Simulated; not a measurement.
# CH₅BGeO: single points with varied inputs

How do the results and run time of CH₅BGeO respond when the settings are drawn wide?

Computed with an electronic-structure code, Gaussian basis. Level: the settings change from run to run.

**1. The geometry**

The geometry comes from an earlier relaxation with PBE0-D4 in a triple-zeta def2 set; it is a stationary point, not always the lowest conformer.

SMILES `C[B]1[O][GeH2]1`, 9 atoms, charge 0, spin multiplicity 1.

Atoms are counted from 1 here; the program's logs count them from 0.

Bond lengths: C1–B2 1.545 Å, C1–H5 1.093 Å, C1–H6 1.093 Å, C1–H7 1.093 Å, B2–O3 1.299 Å, B2–Ge4 2.033 Å, O3–Ge4 1.986 Å, Ge4–H8 1.541 Å, Ge4–H9 1.541 Å. Angles: B2–C1–H5 110.2°, B2–C1–H6 111.5°, B2–C1–H7 110.2°, H5–C1–H6 109.1°, H5–C1–H7 106.7°, H6–C1–H7 109.1°, C1–B2–O3 141.3°, C1–B2–Ge4 149.5°, O3–B2–Ge4 69.2°, B2–O3–Ge4 73.1°, B2–Ge4–O3 37.7°, B2–Ge4–H8 120.8°, B2–Ge4–H9 120.8°, O3–Ge4–H8 103.0°, O3–Ge4–H9 103.0°, H8–Ge4–H9 107.6°.

**2. PBEsol/def2-SVP**

in.yaml reads:

```yaml
crystal:
  periodic: [false, false, false]
  atoms:
    - {symbol: C, position_ang: [-0.090933, 1.263902, -1.051430]}
    - {symbol: B, position_ang: [0.234592, 0.052924, -0.148327]}
    - {symbol: O, position_ang: [1.201005, -0.764838, 0.141977]}
    - {symbol: Ge, position_ang: [-0.353925, -1.289791, 1.259894]}
    - {symbol: H, position_ang: [-0.392484, 2.119214, -0.440982]}
    - {symbol: H, position_ang: [0.768045, 1.547753, -1.664312]}
    - {symbol: H, position_ang: [-0.935167, 1.030625, -1.705566]}
    - {symbol: H, position_ang: [-0.555048, -2.774878, 0.899440]}
    - {symbol: H, position_ang: [0.212516, -1.231013, 2.692205]}
basis:
  gaussian: {orbitals: def2-SVP}
hamiltonian: {xc: {name: PBEsol}}
```

The run is started by

```bash
dft run in.yaml --threads 2 --pin off --events-out ev --progress --plain --max-ram 4352MiB
```

What it wrote:

```text
Functional definition: PBEsol
  name "PBEsol"
  cite "Perdew et al., Phys. Rev. Lett. 100, 136406 (2008) doi:10.1103/PhysRevLett.100.136406"
  cite "Perdew, Burke & Ernzerhof, Phys. Rev. Lett. 77, 3865 (1996) doi:10.1103/PhysRevLett.77.3865"
  parent pbesol
  exchange = pbesol_x
  correlation = pbesol_c
1096 factors; their error is unknown
mean field evaluation 1: about -60269.8545 eV, gradient 7.3e1 eV
mean field evaluation 2: about -60200.4517 eV, gradient 1.8e2 eV
mean field evaluation 4: about -60280.8085 eV, gradient 1.8e1 eV
mean field evaluation 8: about -60281.4414 eV, gradient 1.3e-1 eV
mean field evaluation 16: about -60281.3863 eV, gradient 2.0e-4 eV
mean field -60281.38627458 eV, -2215.3000853995 hartree, gradient 1.7e-5 eV, S^2 0.000000; 0 other end points of the search recorded, 0 dependent functions left out
reference -60281.38631114 eV, -2215.3000867431 hartree; 28, 28 occupied and 71, 71 virtual orbitals, 1096 factors
Total energy: -60281.38631114 eV, -2215.3000867431 hartree
```

It took 1.1 s on 2 threads of Arm Neoverse V2, shared host.

**3. B97M-V/cc-pVTZ-DK**

Options: charge -1, multiplicity 2, restricted open-shell orbitals.

Edit in.yaml of step 2 so:

```diff
@@ -13,3 +13,5 @@
 basis:
-  gaussian: {orbitals: def2-SVP}
-hamiltonian: {xc: {name: PBEsol}}
+  gaussian: {orbitals: cc-pVTZ-DK}
+total_charge: -1
+magnetization: {spin_polarized: false, initial_magnetization: 1}
+hamiltonian: {xc: {name: B97M-V}}
```

Launched as before.

What it wrote, shortened:

```text
Functional definition: B97M-V
  name "B97M-V"
  cite "Mardirossian & Head-Gordon, J. Chem. Phys. 142, 074111 (2015) doi:10.1063/1.4907719"
  cite "Becke, J. Chem. Phys. 107, 8554 (1997) doi:10.1063/1.475007"
  cite "Vydrov & Van Voorhis, J. Chem. Phys. 133, 244103 (2010) doi:10.1063/1.3521275"
  # Of w^i u^j: cxij and so on, Table III.
[...]
  gx(w, u) = cx00 + cx01*u + cx02*u^2 + (cx10 + cx11*u)*w
  gss(w, u) = css00 + css02*u^2 + css10*w + (css32*w^3 + css42*w^4)*u^2
  gos(w, u) = cos00 + cos01*u + cos03*u^3 + cos10*w + cos32*w^3*u^2
[...]
      + integral(e_c_pw_mod_opposite_spin*gos(b97_w_opposite, b97_u_opposite)) + vv10(b, c)
1218 factors; their error is unknown
[...]
mean field -60943.38713349 eV, -2239.6281682445 hartree, gradient 1.1e-5 eV, S^2 0.750000; 6 other end points of the search recorded, 0 dependent functions left out
reference -60943.38719964 eV, -2239.6281706753 hartree; 29, 28 occupied and 174, 175 virtual orbitals, 1218 factors
Total energy: -60943.38719964 eV, -2239.6281706753 hartree
Relativity: scalar
```

Wall time 38 s (2 threads of Arm Neoverse V2, shared host); peak memory 0.5 GiB.

**4. wB97/def2-TZVPP**

Set apart from the defaults: atoms shaken by 0.03 Å, high accuracy.

in.yaml reads:

```yaml
crystal:
  periodic: [false, false, false]
  atoms:
    - {symbol: C, position_ang: [-0.125680, 1.258524, -1.065966]}
    - {symbol: B, position_ang: [0.245923, 0.041709, -0.156255]}
    - {symbol: O, position_ang: [1.220423, -0.762379, 0.144676]}
    - {symbol: Ge, position_ang: [-0.378735, -1.312375, 1.276860]}
    - {symbol: H, position_ang: [-0.401077, 2.170878, -0.476870]}
    - {symbol: H, position_ang: [0.748936, 1.530043, -1.644884]}
    - {symbol: H, position_ang: [-0.931584, 1.005706, -1.690979]}
    - {symbol: H, position_ang: [-0.595245, -2.800286, 0.876863]}
    - {symbol: H, position_ang: [0.191931, -1.175338, 2.638361]}
basis:
  gaussian: {orbitals: def2-TZVPP}
hamiltonian: {xc: {name: wB97}}
accuracy: high
output: {forces: true}
```

Same command.

What it wrote, shortened:

```text
Functional definition: wB97
  name "wB97"
  cite "Chai & Head-Gordon, J. Chem. Phys. 128, 084106 (2008) doi:10.1063/1.2834918"
  cite "Becke, J. Chem. Phys. 107, 8554 (1997) doi:10.1063/1.475007"
[...]
  # The coefficients of nought are those of the uniform gas.
[...]
      + integral(e_c_pw_opposite_spin*poly(b97_u_opposite, 1, cos1, cos2, cos3, cos4))
3644 factors; integrals over basis functions are off by at most 3.5e-8 eV
707 factors; integrals over basis functions are off by at most 2.3e-9 eV
[...]
mean field -60365.50190879 eV, -2218.3912779411 hartree, gradient 8.4e-8 eV, S^2 0.000000; 0 other end points of the search recorded, 0 dependent functions left out
[...]
reference -60365.50190768 eV, -2218.3912779005 hartree; 28, 28 occupied and 183, 183 virtual orbitals, 3644 factors
Total energy: -60365.50190768 eV, -2218.3912779005 hartree
Atom 0 at    -0.125680     1.258524    -1.065966 Å, force     1.122752     0.832748     1.644820 eV/Å
Atom 1 at     0.245923     0.041709    -0.156255 Å, force    -0.402723     0.084766     0.270900 eV/Å
Atom 2 at     1.220423    -0.762379     0.144676 Å, force    -0.185457    -0.117045     0.129286 eV/Å
Atom 3 at    -0.378735    -1.312375     1.276860 Å, force    -0.030258     0.083893    -1.507189 eV/Å
Atom 4 at    -0.401077     2.170878    -0.476870 Å, force     0.075549    -0.889175    -0.316284 eV/Å
Atom 5 at     0.748936     1.530043    -1.644884 Å, force     0.162366     0.034769    -0.381387 eV/Å
Atom 6 at    -0.931584     1.005706    -1.690979 Å, force    -1.162407    -0.260703    -0.973330 eV/Å
Atom 7 at    -0.595245    -2.800286     0.876863 Å, force     0.122812     0.360908     0.252244 eV/Å
Atom 8 at     0.191931    -1.175338     2.638361 Å, force     0.297366    -0.130163     0.880939 eV/Å
Dipole moment:    -0.345473     0.195794    -0.005375 e Å
```

Wall time 43 s (2 threads of Arm Neoverse V2, shared host); peak memory 1.4 GiB.

Largest force 2.159 eV/Å, dipole 1.91 D.

**5. B3LYP5/aug-pcseg-2**

This run has atoms shaken by 0.08 Å.

in.yaml reads:

```yaml
crystal:
  periodic: [false, false, false]
  atoms:
    - {symbol: C, position_ang: [0.018825, 1.307394, -1.143331]}
    - {symbol: B, position_ang: [0.314057, 0.142420, -0.030092]}
    - {symbol: O, position_ang: [1.221480, -0.831198, 0.131845]}
    - {symbol: Ge, position_ang: [-0.208074, -1.441249, 1.187176]}
    - {symbol: H, position_ang: [-0.497824, 2.095877, -0.434480]}
    - {symbol: H, position_ang: [0.755559, 1.470242, -1.492100]}
    - {symbol: H, position_ang: [-0.950445, 1.047221, -1.889815]}
    - {symbol: H, position_ang: [-0.535325, -2.685508, 0.806232]}
    - {symbol: H, position_ang: [0.262121, -1.288478, 2.603395]}
basis:
  gaussian: {orbitals: aug-pcseg-2}
hamiltonian: {xc: {name: B3LYP5}}
```

Same command.

What it wrote, shortened:

```text
Functional definition: B3LYP5
  name "B3LYP5"
  cite "Stephens, Devlin, Chabalowski & Frisch, J. Phys. Chem. 98, 11623 (1994) doi:10.1021/j100096a001"
  cite "Becke, Phys. Rev. A 38, 3098 (1988) doi:10.1103/PhysRevA.38.3098"
  cite "Lee, Yang & Parr, Phys. Rev. B 37, 785 (1988) doi:10.1103/PhysRevB.37.785"
  cite "Vosko, Wilk & Nusair, Can. J. Phys. 58, 1200 (1980) doi:10.1139/p80-159"
[...]
1365 factors; their error is unknown
[...]
mean field -60355.90386144 eV, -2218.0385562069 hartree, gradient 4.2e-5 eV, S^2 0.000000; 0 other end points of the search recorded, 0 dependent functions left out
reference -60355.90417490 eV, -2218.0385677264 hartree; 28, 28 occupied and 284, 284 virtual orbitals, 1365 factors
Total energy: -60355.90417490 eV, -2218.0385677264 hartree
```

Wall time 8 s (2 threads of Arm Neoverse V2, shared host); peak memory 0.7 GiB.

**6. HSE06/STO-3G**

This run has a grid of angular degree 23, D3(BJ) dispersion.

in.yaml reads:

```yaml
crystal:
  periodic: [false, false, false]
  atoms:
    - {symbol: C, position_ang: [-0.090933, 1.263902, -1.051430]}
    - {symbol: B, position_ang: [0.234592, 0.052924, -0.148327]}
    - {symbol: O, position_ang: [1.201005, -0.764838, 0.141977]}
    - {symbol: Ge, position_ang: [-0.353925, -1.289791, 1.259894]}
    - {symbol: H, position_ang: [-0.392484, 2.119214, -0.440982]}
    - {symbol: H, position_ang: [0.768045, 1.547753, -1.664312]}
    - {symbol: H, position_ang: [-0.935167, 1.030625, -1.705566]}
    - {symbol: H, position_ang: [-0.555048, -2.774878, 0.899440]}
    - {symbol: H, position_ang: [0.212516, -1.231013, 2.692205]}
basis:
  gaussian: {orbitals: STO-3G, final_grid: {core_spheres: 8, valence_spheres: 7, degree: 23}}
hamiltonian: {xc: {name: HSE06}, dispersion: d3bj}
output: {forces: true}
```

Same command.

What it wrote, shortened:

```text
Functional definition: HSE06
  name "HSE06"
  cite "Heyd, Scuseria & Ernzerhof, J. Chem. Phys. 118, 8207 (2003) doi:10.1063/1.1564060"
  cite "Krukau, Vydrov, Izmaylov & Scuseria, J. Chem. Phys. 125, 224106 (2006) doi:10.1063/1.2404663"
  cite "Heyd & Scuseria, J. Chem. Phys. 120, 7274 (2004) doi:10.1063/1.1668634"
  cite "Ernzerhof & Perdew, J. Chem. Phys. 109, 3313 (1998) doi:10.1063/1.476928"
  cite "Perdew, Burke & Ernzerhof, Phys. Rev. Lett. 77, 3865 (1996) doi:10.1103/PhysRevLett.77.3865"
  parent pbe
[...]
  # The whole range is PBE's own exchange, as in plane waves. The composition of these papers is wPBEh.
[...]
457 factors; integrals over basis functions are off by at most 8.8e-5 eV
69 factors; integrals over basis functions are off by at most 2.2e-7 eV
[...]
Total energy: -59649.66474924 eV, -2192.0847475396 hartree
Atom 0 at    -0.090933     1.263902    -1.051430 Å, force    -0.045383     0.021399     0.003869 eV/Å
Atom 1 at     0.234592     0.052924    -0.148327 Å, force    -1.948110    -1.051115     1.738674 eV/Å
Atom 2 at     1.201005    -0.764838     0.141977 Å, force     0.539221    -1.355189     0.936285 eV/Å
Atom 3 at    -0.353925    -1.289791     1.259894 Å, force     1.713787     0.064400    -0.789570 eV/Å
Atom 4 at    -0.392484     2.119214    -0.440982 Å, force     0.013221     0.209769     0.059250 eV/Å
Atom 5 at     0.768045     1.547753    -1.664312 Å, force     0.081742     0.129175    -0.146660 eV/Å
Atom 6 at    -0.935167     1.030625    -1.705566 Å, force    -0.097144    -0.010699    -0.196555 eV/Å
Atom 7 at    -0.555048    -2.774878     0.899440 Å, force     0.432630     2.125420     0.508606 eV/Å
Atom 8 at     0.212516    -1.231013     2.692205 Å, force    -0.689963    -0.133158    -2.113898 eV/Å
Dipole moment:    -0.100128     0.073762    -0.020574 e Å
```

Run time: 0.65 s. Hardware: 2 threads of Arm Neoverse V2, shared host.

Largest force 2.815 eV/Å, dipole 0.61 D.

**7. PBEsol/cc-pVDZ**

This run has charge -1, multiplicity 2, D3(BJ) with three-body dispersion.

Edit in.yaml of step 6 so:

```diff
@@ -13,4 +13,5 @@
 basis:
-  gaussian: {orbitals: STO-3G, final_grid: {core_spheres: 8, valence_spheres: 7, degree: 23}}
-hamiltonian: {xc: {name: HSE06}, dispersion: d3bj}
-output: {forces: true}
+  gaussian: {orbitals: cc-pVDZ}
+total_charge: -1
+magnetization: {spin_polarized: true, initial_magnetization: 1}
+hamiltonian: {xc: {name: PBEsol}, dispersion: d3bjatm}
```

The command is unchanged.

What it wrote:

```text
Functional definition: PBEsol
  name "PBEsol"
  cite "Perdew et al., Phys. Rev. Lett. 100, 136406 (2008) doi:10.1103/PhysRevLett.100.136406"
  cite "Perdew, Burke & Ernzerhof, Phys. Rev. Lett. 77, 3865 (1996) doi:10.1103/PhysRevLett.77.3865"
  parent pbesol
  exchange = pbesol_x
  correlation = pbesol_c
1134 factors; their error is unknown
mean field evaluation 1: about -60285.8116 eV, gradient 2.6e1 eV
mean field evaluation 2: about -60283.4672 eV, gradient 3.3e1 eV
mean field evaluation 4: about -60289.4036 eV, gradient 4.3e0 eV
mean field evaluation 8: about -60289.4399 eV, gradient 1.1e-1 eV
mean field evaluation 16: about -60289.4400 eV, gradient 6.1e-5 eV
mean field evaluation 32: about -60288.6044 eV, gradient 9.6e-1 eV
mean field -60289.43995222 eV, -2215.5960525941 hartree, gradient 5.1e-6 eV, S^2 0.751081; 4 other end points of the search recorded, 0 dependent functions left out
reference -60289.43998924 eV, -2215.5960539545 hartree; 29, 28 occupied and 65, 66 virtual orbitals, 1134 factors
Total energy: -60289.50048848 eV, -2215.5982772605 hartree
```

Wall time 4.2 s (2 threads of Arm Neoverse V2, shared host).

⟨S²⟩ 0.751.

[end of part 1 of 2]
